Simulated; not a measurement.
**InSe: a line through an energy map**

How does the energy of InSe (C2/m, No. 12; 8 atoms in the cell) vary with amplitude of mode 4 (11 cm⁻¹), at amplitude of mode 5 (14 cm⁻¹) = −0.407 Å?

Method: DFT PBE, scalar-relativistic, plane waves, PAW.

6 further runs of the same task are left out: 6 set aside as unsound or not needed. Runs told in other sessions of the task aren't counted.

## Step 1: Starting point

It takes space group C2/m (No. 12, monoclinic). The conventional cell has a = 11.487 Å, b = 4.125 Å, c = 5.708 Å, α = 90.00°, β = 108.24°, γ = 90.00°. In (site symmetry m) is surrounded by 3 Se at 2.69 to 2.72 Å and 1 In at 2.83 Å. Around Se (site symmetry m) lie 3 In at 2.69 to 2.72 Å.

As a file:

```cif
data_structure
_symmetry_space_group_name_H-M 'C2/m'
_symmetry_Int_Tables_number 12
_cell_length_a 11.4867
_cell_length_b 4.1248
_cell_length_c 5.7078
_cell_angle_alpha 90.000
_cell_angle_beta 108.236
_cell_angle_gamma 90.000
_cell_volume 256.85
loop_
_atom_site_label
_atom_site_type_symbol
_atom_site_symmetry_multiplicity
_atom_site_Wyckoff_symbol
_atom_site_fract_x
_atom_site_fract_y
_atom_site_fract_z
_atom_site_occupancy
In1 In 4 i 0.38790 0.50000 0.05330 1
Se1 Se 4 i 0.16633 0.50000 0.69521 1
```

This cell was relaxed beforehand with the same method: volume 32.11 Å³/atom, gap on the mesh 1.08 eV.

## Step 2: Plan of the line


The axes are (1) amplitude of mode 4 (11 cm⁻¹), largest displacement: 11 values from −0.70 Å; (2) amplitude of mode 5 (14 cm⁻¹), largest displacement: 11 values from −0.509 Å.

Nothing else is relaxed (the cell and all other modes fixed). Energies count from the relaxed high-symmetry cell. Points are written as (first, second).

The modes come from a phonon run on the reference cell, made beforehand.

The patterns, per unit of each coordinate (Å):

```tsv
atom	x1	y1	z1	x2	y2	z2
In1	0.000	1.000	0.000	-0.150	0.000	0.989
In2	0.000	-1.000	0.000	0.150	0.000	-0.989
In3	0.000	-1.000	0.000	0.150	0.000	-0.989
In4	0.000	1.000	0.000	-0.150	0.000	0.989
Se5	0.000	-0.966	0.000	0.146	0.000	-0.980
Se6	0.000	0.966	0.000	-0.146	0.000	0.980
Se7	0.000	0.966	0.000	-0.146	0.000	0.980
Se8	0.000	-0.966	0.000	0.146	0.000	-0.980
```

## Step 3: Point (−0.70 Å, −0.407 Å)

File input.yaml:

```yaml
crystal:
  lattice:
    - [0.0, -4.12475815, 0.0]
    - [-5.7418854069, -2.062379075, 0.1306417556]
    - [-2.4171919175, -2.062379075, -10.7900958884]
  atoms:
    - { symbol: In, position: [1.0522277812, 0.7246179784, 0.5103402986] }
    - { symbol: In, position: [0.723574127, 0.2770816102, 0.9363562964] }
    - { symbol: In, position: [-0.0522277812, 0.7753820216, -0.0103402986] }
    - { symbol: In, position: [0.276425873, 0.2229183898, 0.5636437036] }
    - { symbol: Se, position: [0.5077812465, 0.5407039855, 0.1157376206] }
    - { symbol: Se, position: [0.8248772757, -0.0108148132, 0.6890561626] }
    - { symbol: Se, position: [0.4922187535, 0.9592960145, 0.3842623794] }
    - { symbol: Se, position: [0.1751227243, 0.5108148132, 0.8109438374] }
basis:
  ecutwfc: 420
kpoints:
  mp_grid: { grid: [8, 8, 8] }
hamiltonian:
  xc: pbe
  pseudopotentials: { kind: paw, paw: { folder: soft_1 } }
scf:
  occupations: { method: gaussian, width: 0.05 }
output:
  forces: true
  stress: true
  eigenvalues: true
```

Launch:

```
> dft run input.yaml --threads 4 --pin off --max-ram 8192MiB --backend cpu --events-out ev --progress --plain --runs-dir out
```

The log of the run (excerpt; [...] marks lines left out):

```text
Warning: RAYON_NUM_THREADS=4 ignored (pool sized by the plan → 4); use --threads N
[...]
Pseudopotentials: kind: paw
Pseudopotential: In, paw, valence charge 13, recommended cutoff 420 eV (normal), <dir>
Pseudopotential: Se, paw, valence charge 16, recommended cutoff 420 eV (normal), <dir>
Functional definition: PBE
[...]
Crystal: 8 atoms, lattice volume = 256.854 Å³
Basis set: ecut = 420 eV, 5015 PW (Γ), exchange–correlation on 60×90×160 points (8 copies of the dense FFT grid, shifted against one another)
Bands: 70, of which v1, the nominal top of the filled ones, is band 58 counted from 1 (57 counted from 0)
Symmetry: 2 space group operations
Space group: P-1 (ITA 2), of the structure as read, at distance tolerance 6.4e-5 Å
k-points: 260 of 512
[...]
SCF iter   1: F=—  HF=-44273.552055 eV  |F-HF|=—  |Δ(HF+E_count)|=         —  Δρ=3.83e-2  dr2=7.47e0  ethr=3.10e-3  ⟨swp⟩=6.1  Hψ=70106  notcnv=0  defer=17
[...]
SCF iter  10: F=-44271.409486 eV  HF=-44271.409485 eV  |F-HF|=1.11e-7  |Δ(HF+E_count)|=   1.33e-6  Δρ=4.25e-6  dr2=6.73e-8  ethr=8.62e-11  ⟨swp⟩=11.9  Hψ=82294  notcnv=0
[...]
SCF converged after 10 iterations
Free energy (F): -44271.409486 eV
[...]
E sigma→0 (E₀):  -44271.409486 eV
Fermi energy:    6.418657 eV
[...]
--- Forces (eV/Å), atoms counted from 1 ---
  atom   1  In     0.11315260     0.11762321     0.39146254
  atom   2  In     0.17612922    -0.02622984    -0.23688830
  atom   3  In    -0.11315260    -0.11762321    -0.39146254
  atom   4  In    -0.17612922     0.02622984     0.23688830
  atom   5  Se     0.00310215     0.02630771     0.00710574
  atom   6  Se    -0.80575567     0.39221830     0.63952765
  atom   7  Se    -0.00310215    -0.02630771    -0.00710574
  atom   8  Se     0.80575567    -0.39221830    -0.63952765
[...]
--- Stress (GPa, compression-positive) ---
        1.979444      -0.765583      -0.979082
       -0.765583       0.642898       0.661292
       -0.979082       0.661293       2.256276
  P = ⅓ Tr σ = 1.6262 GPa (16.262 kbar)
--- Band table (eV; the first three rows and the last of 260) ---
[...]
```

Run time: 35 s. Hardware: 4 threads of Intel Xeon 6975P-C (Granite Rapids), shared host; peak memory 2.8 GiB.

On the map this point reads 0.528 eV.

## Step 4: Point (−0.42 Å, −0.407 Å)

File input.yaml:

```yaml
crystal:
  lattice:
    - [0.0, -4.12475815, 0.0]
    - [-5.7418854069, -2.062379075, 0.1306417556]
    - [-2.4171919175, -2.062379075, -10.7900958884]
  atoms:
    - { symbol: In, position: [0.9843450133, 0.7246179784, 0.5103402986] }
    - { symbol: In, position: [0.7914568949, 0.2770816102, 0.9363562964] }
    - { symbol: In, position: [0.0156549867, 0.7753820216, -0.0103402986] }
    - { symbol: In, position: [0.2085431051, 0.2229183898, 0.5636437036] }
    - { symbol: Se, position: [0.5733804267, 0.5407039855, 0.1157376206] }
    - { symbol: Se, position: [0.7592780955, -0.0108148132, 0.6890561626] }
    - { symbol: Se, position: [0.4266195733, 0.9592960145, 0.3842623794] }
    - { symbol: Se, position: [0.2407219045, 0.5108148132, 0.8109438374] }
basis:
  ecutwfc: 420
kpoints:
  mp_grid: { grid: [8, 8, 8] }
hamiltonian:
  xc: pbe
  pseudopotentials: { kind: paw, paw: { folder: soft_1 } }
scf:
  occupations: { method: gaussian, width: 0.05 }
output:
  forces: true
  stress: true
  eigenvalues: true
  write_density: true
  write_potential: true
  elf: true
  volumetric_format: npy
```

Launch:

```
> dft run input.yaml --threads 4 --pin off --max-ram 8192MiB --backend cpu --events-out ev --progress --plain --runs-dir out
```

The log of the run (excerpt; [...] marks lines left out):

```text
Warning: RAYON_NUM_THREADS=4 ignored (pool sized by the plan → 4); use --threads N
[...]
Pseudopotentials: kind: paw
Pseudopotential: In, paw, valence charge 13, recommended cutoff 420 eV (normal), <dir>
Pseudopotential: Se, paw, valence charge 16, recommended cutoff 420 eV (normal), <dir>
Functional definition: PBE
[...]
Crystal: 8 atoms, lattice volume = 256.854 Å³
Basis set: ecut = 420 eV, 5015 PW (Γ), exchange–correlation on 60×90×160 points (8 copies of the dense FFT grid, shifted against one another)
Bands: 70, of which v1, the nominal top of the filled ones, is band 58 counted from 1 (57 counted from 0)
Symmetry: 2 space group operations
Space group: P-1 (ITA 2), of the structure as read, at distance tolerance 6.4e-5 Å
k-points: 260 of 512
[...]
SCF iter   1: F=—  HF=-44273.805762 eV  |F-HF|=—  |Δ(HF+E_count)|=         —  Δρ=3.84e-2  dr2=7.47e0  ethr=3.10e-3  ⟨swp⟩=6.1  Hψ=70245  notcnv=0  defer=20
[...]
SCF iter  10: F=-44271.681749 eV  HF=-44271.681749 eV  |F-HF|=4.16e-8  |Δ(HF+E_count)|=   6.66e-7  Δρ=2.88e-6  dr2=3.21e-8  ethr=8.62e-11  ⟨swp⟩=15.8  Hψ=147252  notcnv=0
[...]
SCF converged after 10 iterations
Free energy (F): -44271.681749 eV
[...]
E sigma→0 (E₀):  -44271.681749 eV
Fermi energy:    6.374775 eV
[...]
--- Forces (eV/Å), atoms counted from 1 ---
  atom   1  In     0.07078081     0.07168517     0.19483612
  atom   2  In     0.09426984     0.00844960    -0.15605730
  atom   3  In    -0.07078081    -0.07168517    -0.19483612
  atom   4  In    -0.09426984    -0.00844960     0.15605730
  atom   5  Se     0.00238102    -0.00378387     0.00867662
  atom   6  Se    -0.36717437     0.36513645     0.30487656
  atom   7  Se    -0.00238102     0.00378387    -0.00867662
  atom   8  Se     0.36717437    -0.36513645    -0.30487656
[...]
--- Stress (GPa, compression-positive) ---
        1.123817      -0.697831      -0.429136
       -0.697831       0.587334       0.556978
       -0.429136       0.556979       1.109275
  P = ⅓ Tr σ = 0.9401 GPa (9.401 kbar)
--- Band table (eV; the first three rows and the last of 260) ---
[...]
```

Run time: 44 s. Hardware: 4 threads of Intel Xeon 6975P-C (Granite Rapids), shared host; peak memory 2.8 GiB.

Density in a lattice plane of the grid's cell (edges 6.10 and 11.25 Å, at 0.209 of the third edge), which holds In and Se.

Ten even steps from '0' (0.00 e/Å³) to '9' (30.77 e/Å³):
```
00000000000000
00000000000000
00000002000000
00000009400000
00000000000000
00000000000000
00000000000000
00121000000000
00122000000000
00000000000000
00000000000000
00000000000000
00000000000000
00000000000000
00000000000000
00000000000000
00000000000000
00000000000000
00000000000000
00000000000000
```
Columns run along the first of these edges and rows up along the second, over one cell in 14 and 20 even steps from the bottom left corner. Atoms in the plane (fractional): In at (0.22, 0.56), Se at (0.51, 0.81).

ELF in the same plane.

Values, 12 rows by 6 columns:
```
0.41 0.19 0.54 0.65 0.23 0.26
0.05 0.09 0.74 0.21 0.79 0.12
0.04 0.04 0.45 0.81 0.79 0.06
0.18 0.20 0.16 0.18 0.16 0.10
0.16 0.02 0.22 0.48 0.22 0.10
0.44 0.22 0.26 0.52 0.26 0.28
0.74 0.65 0.21 0.38 0.22 0.59
0.79 0.74 0.07 0.01 0.03 0.44
0.40 0.31 0.01 0.18 0.12 0.02
0.00 0.00 0.02 0.40 0.56 0.10
0.04 0.01 0.02 0.23 0.38 0.22
0.34 0.12 0.06 0.11 0.23 0.25
```
Columns run along the first of these edges and rows up along the second, over one cell in 6 and 12 even steps from the bottom left corner. Atoms in the plane (fractional): In at (0.22, 0.56), Se at (0.51, 0.81).

Both are smooth fields of the valence electrons: close to the nuclei they are not physical.

Outside the cores ELF peaks at 0.87 beside Se, off the lines to its neighbours, 0.9 Å from Se; 0.81 on the Se–In line, 0.9 Å from Se; 0.61 between the atoms, 1.5 Å from In.

That is 0.255 eV from the zero.

[end of part 1 of 2]
